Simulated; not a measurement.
# Hf: stress in a strained cell, part 2 of 2

Hf is deformed so: equal xx and yy strain of -2 %. What stress and forces result, by LAPW, PAW and all-electron datasets made for the crystal?

DFT PBEsol; a database cell (COD). «Crystal datasets» are all-electron PAW datasets made for this crystal. Earlier steps stand in the parts before.

## 5. All-electron PAW on datasets made for the crystal

The input, input.yaml:

```yaml
crystal:
  lattice:
    - [-1.7689, 1.7689, 1.805]
    - [1.7689, -1.7689, 1.805]
    - [1.7689, 1.7689, -1.805]
  atoms:
    - { symbol: Hf, position: [0.0, 0.0, 0.0] }
kpoints:
  mp_grid: { grid: [14, 14, 14] }
scf:
  occupations: { method: fermi_dirac, width: 0.05 }
hamiltonian:
  xc: pbesol
  pseudopotentials: { kind: all_electron, datasets: crystal }
output:
  forces: true
  stress: true
  eigenvalues: true
  efg: { contact_densities: true }
```

Run with:

```sh
dft run input.yaml --threads 1 --pin off --max-ram 3072MiB --backend cpu --events-out ev --progress --plain --runs-dir out
```

The log of the run:

```text
hamiltonian.pseudopotentials.datasets: crystal makes datasets for this crystal and solves the spheres of its atoms anew in each pass: cutoff 400.0 eV, the density's 1600.0 eV; for an error of 0.50 meV an atom under PBE, 0.5 meV for the cell; an energy difference from a run of another recipe may be off by several times the error for the cell, under r2SCAN by more, where some 0.1 meV an atom stays at smaller errors; Hf in spheres of 1.376 Å, 26 of its electrons in bands
band count auto-derived: 18 (N_el = 26.0; filled up to band 13; 17 by the electrons, moments and atoms)
Hf: output.efg is read without spin–orbit coupling, which moves field gradients at and beside such atoms by some per cent and up to a factor of two; PAW files take it under magnetization.noncollinear and magnetization.spin_orbit
Engine: dft
Pseudopotentials: kind: all_electron
Pseudopotential: Hf, paw, valence charge 26, recommended cutoff 400 eV (normal), Koelling and Harmon's equation, gaussian nucleus
Functional definition: PBEsol
  exchange = pbesol_x
  correlation = pbesol_c
Crystal: 1 atoms, lattice volume = 22.591 Å³
Basis set: ecut = 400 eV, 389 PW (Γ), exchange–correlation on 48×48×48 points (8 copies of the dense FFT grid, shifted against one another)
Bands: 18, of which v1, the nominal top of the filled ones, is band 13 counted from 1 (12 counted from 0)
Symmetry: 16 space group operations
Space group: I4/mmm (ITA 139), of the structure as read, at distance tolerance 2.8e-5 Å
k-points: 244 of 2744
Non-local potential: Hf, projectors of the file, l = 0: 2, l = 1: 2, l = 2: 1, l = 3: 2
PAW form: soft (Blöchl's): semilocal exchange-correlation on the pseudo side does not see the compensation charge
PAW one-centre angular grid: Hf, 590 points (default); XC on its mesh's 1825 points in the sphere
Initial density: superposition of atomic densities (neutral atoms: chi_scale 0, normalization atom)
Initial wavefunctions: pseudopotential atomic-orbital guess
Functional: x = pbesol(κ = 0.804, μ = 0.12345679012345678), c = pbesol(β = 0.046)
iter 1 solved again at ethr=1.20e-3 eV; its pass at ethr=1.00e-1 eV (dr2=3.12e-1 eV) is discarded
SCF iter   1: F=—  HF=-410126.844864 eV  |F-HF|=—  |Δ(HF+E_count)|=         —  Δρ=3.07e-2  dr2=2.97e-1  ethr=1.20e-3  ⟨swp⟩=2.4  Hψ=21804  notcnv=0
preconditioner: auto → Kerker (q_TF=auto, 2.793 Å⁻¹)  [metal: Δε(μ)=0.007 eV  Ē_g=19.476 eV  σ=0.050 eV  W_gap=0.03  n_scr=12 (ndim 8)  ℏωp=38.3 eV  f_vac=0.000  D(μ)=1.91/eV (n_scr^D=18)]
SCF iter   2: F=—  HF=-410126.794438 eV  |F-HF|=—  |Δ(HF+E_count)|=   5.04e-2  Δρ=2.10e-2  dr2=1.39e-1  ethr=1.14e-3  ⟨swp⟩=2.0  Hψ=8784  notcnv=0
iter 3 solved again at ethr=1.93e-5 eV; its pass at ethr=5.35e-4 eV (dr2=5.03e-3 eV) is discarded
SCF iter   3: F=—  HF=-410126.746435 eV  |F-HF|=—  |Δ(HF+E_count)|=   4.80e-2  Δρ=4.96e-3  dr2=5.02e-3  ethr=1.93e-5  ⟨swp⟩=2.0  Hψ=19809  notcnv=0
SCF iter   4: F=—  HF=-410126.749024 eV  |F-HF|=—  |Δ(HF+E_count)|=   2.59e-3  Δρ=2.18e-3  dr2=7.09e-4  ethr=1.93e-5  ⟨swp⟩=2.9  Hψ=8229  notcnv=0  defer=1
SCF iter   5: F=—  HF=-410126.749180 eV  |F-HF|=—  |Δ(HF+E_count)|=   1.56e-4  Δρ=1.92e-3  dr2=5.61e-4  ethr=2.73e-6  ⟨swp⟩=3.0  Hψ=10282  notcnv=0  defer=1
SCF iter   6: F=—  HF=-410126.749424 eV  |F-HF|=—  |Δ(HF+E_count)|=   2.44e-4  Δρ=1.81e-4  dr2=4.63e-6  ethr=2.16e-6  ⟨swp⟩=3.0  Hψ=10652  notcnv=0  defer=1
SCF iter   7: F=—  HF=-410126.749388 eV  |F-HF|=—  |Δ(HF+E_count)|=   3.61e-5  Δρ=6.26e-5  dr2=7.75e-7  ethr=1.78e-8  ⟨swp⟩=3.0  Hψ=10510  notcnv=0
SCF iter   8: F=—  HF=-410126.749387 eV  |F-HF|=—  |Δ(HF+E_count)|=   7.85e-7  Δρ=1.88e-5  dr2=7.18e-8  ethr=2.98e-9  ⟨swp⟩=3.0  Hψ=9351  notcnv=0
SCF iter   9: F=-410126.749387 eV  HF=-410126.749387 eV  |F-HF|=2.04e-9  |Δ(HF+E_count)|=   1.36e-8  Δρ=3.19e-6  dr2=1.92e-9  ethr=2.76e-10  ⟨swp⟩=3.0  Hψ=8225  notcnv=0
SCF 1 converged in 9 iterations: F = -410126.749387 eV  dr2 = 1.92e-9
  Residual-converged pass: ⟨swp⟩=2.0  Hψ=7296  notcnv=0  max |occ|·‖R‖ = 3.7e-6 eV (tolerance 3.7e-6 eV)  dr2=1.91e-9  dr2_onsite=2.83e-9  max |Δocc| = 2.1e-10
SCF converged after 9 iterations
Free energy (F): -410126.749387 eV
Harris-Foulkes:  -410126.749387 eV  (|F-HF|=2.04e-9)
Internal energy: -410126.732799 eV  (E = F + TS)
E sigma→0 (E₀):  -410126.741093 eV
Entropy (-TS):   -0.016588 eV (-16.588 meV/atom)
Past the cutoff: the bands carry plane waves up to 1.75 times it, of which those up to 1.5 times it add -0.000516 eV an atom, each by itself; the spheres take 0.000387 eV an atom off the energy for waves past 1.75 times it
By the cutoff:   a pressure is off by up to 0.007 GPa (1.2 times the spheres' own share and the shells' term, over an atom's volume, and 0.004 GPa: a bound that held against runs at twice the plane waves)
Past the cutoffs: a stress includes 0.0002 GPa for waves and charges beyond them, in addition to the slope of what the spheres take
In the spheres:  the bands' charges fall short by 6.7e-8 e at most (sound up to 1e-3)
Fermi energy:    19.491425 eV
--- Per-component energies (eV) ---
  The terms above E_closure are by the made datasets' own strengths, without shells solved beside the bands.
--- Forces (eV/Å), atoms counted from 1 ---
  atom   1  Hf     0.00000000     0.00000000    -0.00000000
  max |Σ_I F_I| component: 3.70e-32 eV/Å
--- Stress (GPa, compression-positive) ---
       -6.072757      -0.000000       0.000000
       -0.000000      -6.072757       0.000000
        0.000000       0.000000      -5.109024
  P = ⅓ Tr σ = -5.7515 GPa (-57.515 kbar)
--- PAW observables at the nuclei: V_zz in 10²¹ V/m², potentials from the cell's mean, atoms counted from 1 ---
  atom   1  Hf V_zz =    +0.013335   η = 0.0000   by run symmetry: allowed
            electrostatic potential = -14180.554788 V   contact ρ = 7515623.049131 e/Å³
--- Band table (eV; the first three rows and the last of 244) ---
  k-point 0: bands = ["-42.0363", "-10.3089", "-10.3089", "-10.3086", "7.9883", "7.9894", "7.9894", "8.0570", "8.0607", "8.0607", "8.0892", "12.5006", "20.9259", "20.9259", "21.1427", "23.6058"]
  k-point 1: bands = ["-42.0331", "-10.3510", "-10.3222", "-10.3095", "7.9906", "7.9909", "7.9919", "8.0562", "8.0583", "8.0597", "8.0858", "12.6898", "20.7900", "21.0842", "21.1132", "23.6154"]
  k-point 2: bands = ["-42.0239", "-10.4673", "-10.3603", "-10.3111", "7.9938", "7.9983", "7.9990", "8.0517", "8.0529", "8.0571", "8.0779", "13.2317", "20.4364", "20.8309", "21.6660", "23.3822"]
  k-point 243: bands = ["-41.9218", "-10.8906", "-10.8588", "-10.8588", "7.9723", "8.0194", "8.0194", "8.0202", "8.0674", "8.0674", "8.0692", "16.9439", "17.0000", "26.1531", "26.2243", "26.2243"]
```

It took 12 s on 1 thread of Intel Xeon 6975P-C (Granite Rapids), shared host; peak memory 0.63 GiB.

This run gives: pressure -5.75 GPa; no gap.

## 6. Side by side

Stress (GPa, compression positive):

```csv
method,xx,yy,zz,yz,xz,xy
LAPW,-6.07,-6.07,-5.11,0.00,0.00,0.00
PAW,-6.09,-6.09,-5.13,0.00,0.00,0.00
crystal datasets,-6.07,-6.07,-5.11,0.00,0.00,0.00
```

```
          method  pressure (GPa)  Vzz Hf (10²¹ V/m²)  SCF cycles, all passes
            LAPW           -5.75                   –                       8
             PAW           -5.77                0.00                       6
crystal datasets           -5.75                0.01                       9
```

## 7. Results

The summary covers parts 1 to 2.

```
                                 quantity                                              value
                                 pressure  LAPW -5.75, PAW -5.77, crystal datasets -5.75 GPa
largest shear or deviatoric stress (LAPW)                                           0.64 GPa
```

The largest part of the stress beyond the pressure is 0.64 GPa in size, in the zz component. No run of the undeformed cell stands beside it, so the pressure holds what the given cell had before the change. PAW: stress within 0.02 GPa of LAPW. Crystal datasets: stress within 0.01 GPa of LAPW. Spin-orbit coupling is left out, though the cell holds Hf; in elements this heavy it can shift bands and gaps by tenths of an eV.
